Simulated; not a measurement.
# Ge: scans of the energy surface, part 2 of 2

The task, for Ge: see how energy and stress answer to the strain pattern (0, 0, 0, 1, 0, 0) and strain the cell in the xy plane and along z independently.

DFT PBEsol, scalar-relativistic, plane waves, PAW. The steps go on from the part before.

### 14 At p = 0.000, q = -0.050

input.yaml

```yaml
crystal:
  lattice:
    - [-2.495898, 2.650863, 1.36509965]
    - [2.495898, -2.650863, 1.36509965]
    - [2.495898, 2.650863, -1.36509965]
  atoms:
    - { symbol: Ge, position: [0.185943, 0.935943, 0.25] }
    - { symbol: Ge, position: [0.814057, 0.064057, 0.75] }
basis:
  ecutwfc: 420
kpoints:
  mp_grid: { grid: [20, 20, 20] }
hamiltonian:
  xc: pbesol
scf:
  occupations: { method: gaussian, width: 0.15 }
output:
  forces: true
  stress: true
  eigenvalues: true
```

The run is started by

```console
$ dft run input.yaml --threads 1 --pin off --max-ram 2560MiB --backend cpu --events-out ev --progress --plain --runs-dir out
```

Standard output (excerpt; [...] marks lines left out):

```text
Warning: RAYON_NUM_THREADS=1 ignored (pool sized by the plan → 1); use --threads N
[...]
Pseudopotentials: kind: paw
Pseudopotential: Ge, paw, valence charge 14, recommended cutoff 420 eV (normal), Ge.paw
Functional definition: PBEsol
[...]
Crystal: 2 atoms, lattice volume = 36.128 Å³
Basis set: ecut = 420 eV, 721 PW (Γ), exchange–correlation on 54×54×54 points (8 copies of the dense FFT grid, shifted against one another)
Bands: 18, of which v1, the nominal top of the filled ones, is band 14 counted from 1 (13 counted from 0)
Symmetry: 8 space group operations
Space group: Imma (ITA 74), of the structure as read, at distance tolerance 3.3e-5 Å
k-points: 1166 of 8000
[...]
SCF iter   1: F=—  HF=-8506.638511 eV  |F-HF|=—  |Δ(HF+E_count)|=         —  Δρ=2.25e-3  dr2=9.11e-4  ethr=1.77e-3  ⟨swp⟩=5.0  Hψ=85330  notcnv=0
[...]
SCF iter   6: F=-8506.637503 eV  HF=-8506.637503 eV  |F-HF|=7.40e-10  |Δ(HF+E_count)|=   1.69e-8  Δρ=2.59e-6  dr2=1.58e-9  ethr=6.47e-11  ⟨swp⟩=1.7  Hψ=66020  notcnv=0
[...]
SCF converged after 6 iterations
Free energy (F): -8506.637503 eV
[...]
E sigma→0 (E₀):  -8506.633091 eV
Entropy (-TS):   -0.008824 eV (-4.412 meV/atom)
Fermi energy:    11.447558 eV
[...]
--- Forces (eV/Å), atoms counted from 1 ---
  atom   1  Ge     0.00000000     0.00000000    -0.04577337
  atom   2  Ge     0.00000000     0.00000000     0.04577337
[...]
--- Stress (GPa, compression-positive) ---
        2.384025       0.000000       0.000000
        0.000000      -1.735132       0.000000
        0.000000       0.000000       3.787159
  P = ⅓ Tr σ = 1.4787 GPa (14.787 kbar)
--- Band table (eV; the first three rows and the last of 1166) ---
  k-point 0: bands = ["-13.3073", "-13.2538", "-13.2504", "-13.2212", "-13.1632", "-13.1225", "-13.0678", "-13.0606", "-13.0468", "-12.9747", "-2.1015", "7.1860", "8.6536", "9.2426", "14.5519", "18.0594", "19.8312", "19.9591"]
[...]
```

Wall time 43 s (1 thread of Intel Xeon Platinum 8259CL at 2.50GHz (Skylake/Cascade Lake), shared host); peak memory 0.89 GiB.

### 15 At p = 0.000, q = 0.050

input.yaml: that of step 14 with these lines changed.

```diff
@@ -2,5 +2,5 @@
   lattice:
-    - [-2.495898, 2.650863, 1.36509965]
-    - [2.495898, -2.650863, 1.36509965]
-    - [2.495898, 2.650863, -1.36509965]
+    - [-2.495898, 2.650863, 1.50879435]
+    - [2.495898, -2.650863, 1.50879435]
+    - [2.495898, 2.650863, -1.50879435]
   atoms:
```

The run is started by

```console
$ dft run input.yaml --threads 1 --pin off --max-ram 2560MiB --backend cpu --events-out ev --progress --plain --runs-dir out
```

Standard output (excerpt; [...] marks lines left out):

```text
[...]
SCF converged after 6 iterations
Free energy (F): -8506.587627 eV
[...]
E sigma→0 (E₀):  -8506.582924 eV
Entropy (-TS):   -0.009406 eV (-4.703 meV/atom)
Fermi energy:    9.928123 eV
[...]
--- Forces (eV/Å), atoms counted from 1 ---
  atom   1  Ge     0.00000000     0.00000000    -0.06504119
  atom   2  Ge     0.00000000     0.00000000     0.06504119
[...]
--- Stress (GPa, compression-positive) ---
       -5.162770       0.000000       0.000000
        0.000000      -3.895875       0.000000
        0.000000       0.000000      -6.389423
  P = ⅓ Tr σ = -5.1494 GPa (-51.494 kbar)
--- Band table (eV; the first three rows and the last of 1166) ---
  k-point 0: bands = ["-14.7443", "-14.6650", "-14.6566", "-14.6531", "-14.6493", "-14.6157", "-14.5530", "-14.5523", "-14.5136", "-14.4479", "-2.7635", "6.4763", "8.0073", "8.2973", "13.6612", "16.0128", "16.7089", "17.1269"]
[...]
```

It took 56 s on 1 thread of Intel Xeon Platinum 8259CL at 2.50GHz (Skylake/Cascade Lake), shared host; peak memory 0.94 GiB.

### 16 At p = 0.050, q = -0.050

input.yaml: that of step 15 with these lines changed.

```diff
@@ -2,5 +2,5 @@
   lattice:
-    - [-2.495898, 2.650863, 1.50879435]
-    - [2.495898, -2.650863, 1.50879435]
-    - [2.495898, 2.650863, -1.50879435]
+    - [-2.6206929, 2.78340615, 1.36509965]
+    - [2.6206929, -2.78340615, 1.36509965]
+    - [2.6206929, 2.78340615, -1.36509965]
   atoms:
```

The run is started by

```console
$ dft run input.yaml --threads 1 --pin off --max-ram 2560MiB --backend cpu --events-out ev --progress --plain --runs-dir out
```

Standard output (excerpt; [...] marks lines left out):

```text
Warning: RAYON_NUM_THREADS=1 ignored (pool sized by the plan → 1); use --threads N
[...]
[... 3 set-up lines as earlier in the session ...]
[...]
Crystal: 2 atoms, lattice volume = 39.831 Å³
Basis set: ecut = 420 eV, 785 PW (Γ), exchange–correlation on 60×60×60 points (8 copies of the dense FFT grid, shifted against one another)
Bands: 18, of which v1, the nominal top of the filled ones, is band 14 counted from 1 (13 counted from 0)
[... 1 set-up line as earlier in the session ...]
Space group: Imma (ITA 74), of the structure as read, at distance tolerance 3.4e-5 Å
k-points: 1166 of 8000
[...]
SCF iter   1: F=—  HF=-8506.553983 eV  |F-HF|=—  |Δ(HF+E_count)|=         —  Δρ=1.90e-3  dr2=9.27e-4  ethr=1.77e-3  ⟨swp⟩=5.0  Hψ=85320  notcnv=0
[...]
SCF iter   6: F=-8506.553039 eV  HF=-8506.553039 eV  |F-HF|=2.89e-9  |Δ(HF+E_count)|=   2.03e-7  Δρ=4.72e-6  dr2=4.36e-9  ethr=3.57e-10  ⟨swp⟩=4.7  Hψ=84654  notcnv=0
[...]
SCF converged after 6 iterations
Free energy (F): -8506.553039 eV
[...]
E sigma→0 (E₀):  -8506.547953 eV
Entropy (-TS):   -0.010172 eV (-5.086 meV/atom)
Fermi energy:    9.955348 eV
[...]
--- Forces (eV/Å), atoms counted from 1 ---
  atom   1  Ge    -0.00000000    -0.00000000    -0.02700016
  atom   2  Ge     0.00000000     0.00000000     0.02700016
[...]
--- Stress (GPa, compression-positive) ---
       -4.742595       0.000000       0.000000
        0.000000      -8.775681      -0.000000
        0.000000      -0.000000      -0.550903
  P = ⅓ Tr σ = -4.6897 GPa (-46.897 kbar)
--- Band table (eV; the first three rows and the last of 1166) ---
  k-point 0: bands = ["-14.6981", "-14.6813", "-14.6750", "-14.6280", "-14.5761", "-14.5430", "-14.5152", "-14.5122", "-14.5046", "-14.4597", "-2.7752", "4.8603", "7.2406", "7.8647", "13.1099", "15.5210", "17.2364", "18.5930"]
[...]
```

Run time: 44 s. Hardware: 1 thread of Intel Xeon Platinum 8259CL at 2.50GHz (Skylake/Cascade Lake), shared host; peak memory 0.94 GiB.

### 17 p = 0.050, q = 0.000

input.yaml: that of step 16 with these lines changed.

```diff
@@ -2,5 +2,5 @@
   lattice:
-    - [-2.6206929, 2.78340615, 1.36509965]
-    - [2.6206929, -2.78340615, 1.36509965]
-    - [2.6206929, 2.78340615, -1.36509965]
+    - [-2.6206929, 2.78340615, 1.436947]
+    - [2.6206929, -2.78340615, 1.436947]
+    - [2.6206929, 2.78340615, -1.436947]
   atoms:
```

The run is started by

```console
$ dft run input.yaml --threads 1 --pin off --max-ram 2560MiB --backend cpu --events-out ev --progress --plain --runs-dir out
```

Standard output (excerpt; [...] marks lines left out):

```text
[...]
SCF converged after 6 iterations
Free energy (F): -8506.504122 eV
[...]
E sigma→0 (E₀):  -8506.498942 eV
Entropy (-TS):   -0.010360 eV (-5.180 meV/atom)
Fermi energy:    9.237819 eV
[...]
--- Forces (eV/Å), atoms counted from 1 ---
  atom   1  Ge     0.00000000     0.00000000    -0.03579007
  atom   2  Ge     0.00000000     0.00000000     0.03579007
[...]
--- Stress (GPa, compression-positive) ---
       -7.043958       0.000000       0.000000
        0.000000      -9.311993       0.000000
        0.000000       0.000000      -6.404042
  P = ⅓ Tr σ = -7.5867 GPa (-75.867 kbar)
--- Band table (eV; the first three rows and the last of 1166) ---
  k-point 0: bands = ["-15.3795", "-15.3470", "-15.3454", "-15.3203", "-15.2919", "-15.2618", "-15.2297", "-15.2222", "-15.2125", "-15.1625", "-3.0678", "4.5763", "6.9430", "7.4513", "12.6817", "15.1367", "16.5362", "16.5726"]
[...]
```

It took 54 s on 1 thread of Intel Xeon Platinum 8259CL at 2.50GHz (Skylake/Cascade Lake), shared host; peak memory 0.97 GiB.

### 18 At p = 0.050, q = 0.050

input.yaml: that of step 17 with these lines changed.

```diff
@@ -2,5 +2,5 @@
   lattice:
-    - [-2.6206929, 2.78340615, 1.436947]
-    - [2.6206929, -2.78340615, 1.436947]
-    - [2.6206929, 2.78340615, -1.436947]
+    - [-2.6206929, 2.78340615, 1.50879435]
+    - [2.6206929, -2.78340615, 1.50879435]
+    - [2.6206929, 2.78340615, -1.50879435]
   atoms:
@@ -20 +20,5 @@
   eigenvalues: true
+  write_density: true
+  write_potential: true
+  elf: true
+  volumetric_format: npy
```

The run is started by

```console
$ dft run input.yaml --threads 1 --pin off --max-ram 2560MiB --backend cpu --events-out ev --progress --plain --runs-dir out
```

Standard output (excerpt; [...] marks lines left out):

```text
Warning: RAYON_NUM_THREADS=1 ignored (pool sized by the plan → 1); use --threads N
[...]
[... 3 set-up lines as earlier in the session ...]
[...]
Crystal: 2 atoms, lattice volume = 44.023 Å³
Basis set: ecut = 420 eV, 849 PW (Γ), exchange–correlation on 60×60×60 points (8 copies of the dense FFT grid, shifted against one another)
Bands: 18, of which v1, the nominal top of the filled ones, is band 14 counted from 1 (13 counted from 0)
[... 1 set-up line as earlier in the session ...]
Space group: Imma (ITA 74), of the structure as read, at distance tolerance 3.5e-5 Å
k-points: 1166 of 8000
[...]
SCF iter   1: F=—  HF=-8506.400520 eV  |F-HF|=—  |Δ(HF+E_count)|=         —  Δρ=1.56e-3  dr2=8.04e-4  ethr=1.77e-3  ⟨swp⟩=4.9  Hψ=85316  notcnv=0
[...]
SCF iter   6: F=-8506.399686 eV  HF=-8506.399686 eV  |F-HF|=3.63e-9  |Δ(HF+E_count)|=   1.11e-7  Δρ=8.53e-6  dr2=2.95e-8  ethr=3.57e-10  ⟨swp⟩=6.3  Hψ=119375  notcnv=0
[...]
SCF converged after 6 iterations
Free energy (F): -8506.399686 eV
[...]
E sigma→0 (E₀):  -8506.393992 eV
Entropy (-TS):   -0.011388 eV (-5.694 meV/atom)
Fermi energy:    8.578840 eV
[...]
--- Forces (eV/Å), atoms counted from 1 ---
  atom   1  Ge    -0.00000000    -0.00000000    -0.04554920
  atom   2  Ge     0.00000000     0.00000000     0.04554920
[...]
--- Stress (GPa, compression-positive) ---
       -9.289287       0.000000       0.000000
        0.000000      -9.729515      -0.000000
        0.000000      -0.000000      -9.193631
  P = ⅓ Tr σ = -9.4041 GPa (-94.041 kbar)
--- Band table (eV; the first three rows and the last of 1166) ---
  k-point 0: bands = ["-16.0154", "-15.9711", "-15.9696", "-15.9590", "-15.9475", "-15.9198", "-15.8849", "-15.8797", "-15.8584", "-15.8106", "-3.3520", "4.2669", "6.6627", "7.0432", "12.2942", "14.7403", "14.8042", "15.4117"]
[...]
```

Run time: 70 s. Hardware: 1 thread of Intel Xeon Platinum 8259CL at 2.50GHz (Skylake/Cascade Lake), shared host; peak memory 0.96 GiB.

The maps below are laid out on this run's own conventional cell (a, b, c = 5.241, 5.567, 3.018 Å).

Density in a lattice plane of the grid's cell (edges 5.24 and 3.02 Å, at 0.250 of the third edge), which holds Ge.

Ten even steps from '0' (0.13 e/Å³) to '9' (47.19 e/Å³):
```
961000000000000000000016
420000000000000000000002
000000000000000000000000
000000000002420000000000
000000000016961000000000
000000000014741000000000
000000000001110000000000
000000000000000000000000
000000000000000000000000
000000000000000000000000
110000000000000000000001
741000000000000000000014
```
Columns run along the first of these edges and rows up along the second, over one cell in 24 and 12 even steps from the bottom left corner. Atoms in the plane (fractional): Ge at (0.00, 0.94), Ge at (0.50, 0.56).

ELF in the same plane.

Ten even steps from ' ' (0.01) to '@' (0.55):
```
    ..++##%%%%%%%%%%%%######%%%%%%%%%%%%##++..  
    --**##@@@@@@%%%%####**####%%%%@@@@@@##**--  
--==**##%%@@@@@@%%##**==--==**##%%@@@@@@%%##**==
**####%%%%@@@@@@##**--      --**##@@@@@@%%%%####
####%%%%%%%%%%%%##++..      ..++##%%%%%%%%%%%%##
######******##%%##++..      ..++##%%##******####
####**++++++**####**==::..::==**####**++++++**##
%%%%##**++==++**######**++**######**++==++**##%%
########**++==++**##############**++==++**######
++**######**++==++**##%%%%%%##**++==++**######**
..::==**####**++++++**######**++++++**####**==::
    ..++##%%##******##########******##%%##++..  
```
Columns run along the first of these edges and rows up along the second, over one cell in 24 and 12 even steps from the bottom left corner. Atoms in the plane (fractional): Ge at (0.00, 0.94), Ge at (0.50, 0.56).

Both are smooth fields of the valence electrons: close to the nuclei they are not physical.

The highest ELF values outside the cores: 0.61 on the Ge–Ge line, 1.4 Å from Ge.

### 19 Results of the scan

Energy above the undisturbed cell in meV/atom; points alike by symmetry are filled in, and a dash was not computed:

```
 p \ q  -0.050  -0.025  0.000  0.025  0.050
-0.050    65.0       –   26.6      –   22.9
-0.025       –       –      –      –      –
 0.000     2.4       –    0.0      –   27.3
 0.025       –       –      –      –      –
 0.050    44.6       –   69.0      –  121.3
```

Pressure in GPa:

```
 p \ q  -0.050  -0.025  0.000  0.025  0.050
-0.050    12.2       –    6.7      –    2.7
-0.025       –       –      –      –      –
 0.000     1.5       –   -2.5      –   -5.1
 0.025       –       –      –      –      –
 0.050    -4.7       –   -7.6      –   -9.4
```

### 20 Summary of results

What follows sums up all 2 parts.

| quantity | value |
| --- | --- |
| slope of the stress at ε = 0, from the points at -0.0750, 0 and 0.0375 (strain scan) | 40 GPa |
| highest point (two-dimensional strain map) | 121.3 meV/atom at (p, q) = (0.050, 0.050) |
| lowest point away from the origin (two-dimensional strain map) | 2.4 meV/atom at (0.000, -0.050) |

In words: Strain scan: the slope of the stress at zero strain, 40 GPa, estimates C44 with clamped ions in this Cartesian frame; letting the atoms relax could not make it stiffer. The step is wide, so higher orders mix in. The reference stands under -2.5 GPa, so this is no zero-stress constant. No sampled point lies below the undisturbed cell. Two-dimensional strain map: the undisturbed cell is the lowest computed point. At |p| = |q| = 0.050, points where p and q have the same sign cost 93.2 meV/atom on average, those of opposite sign 33.7: stretching in the plane is cheaper with a contraction along z.
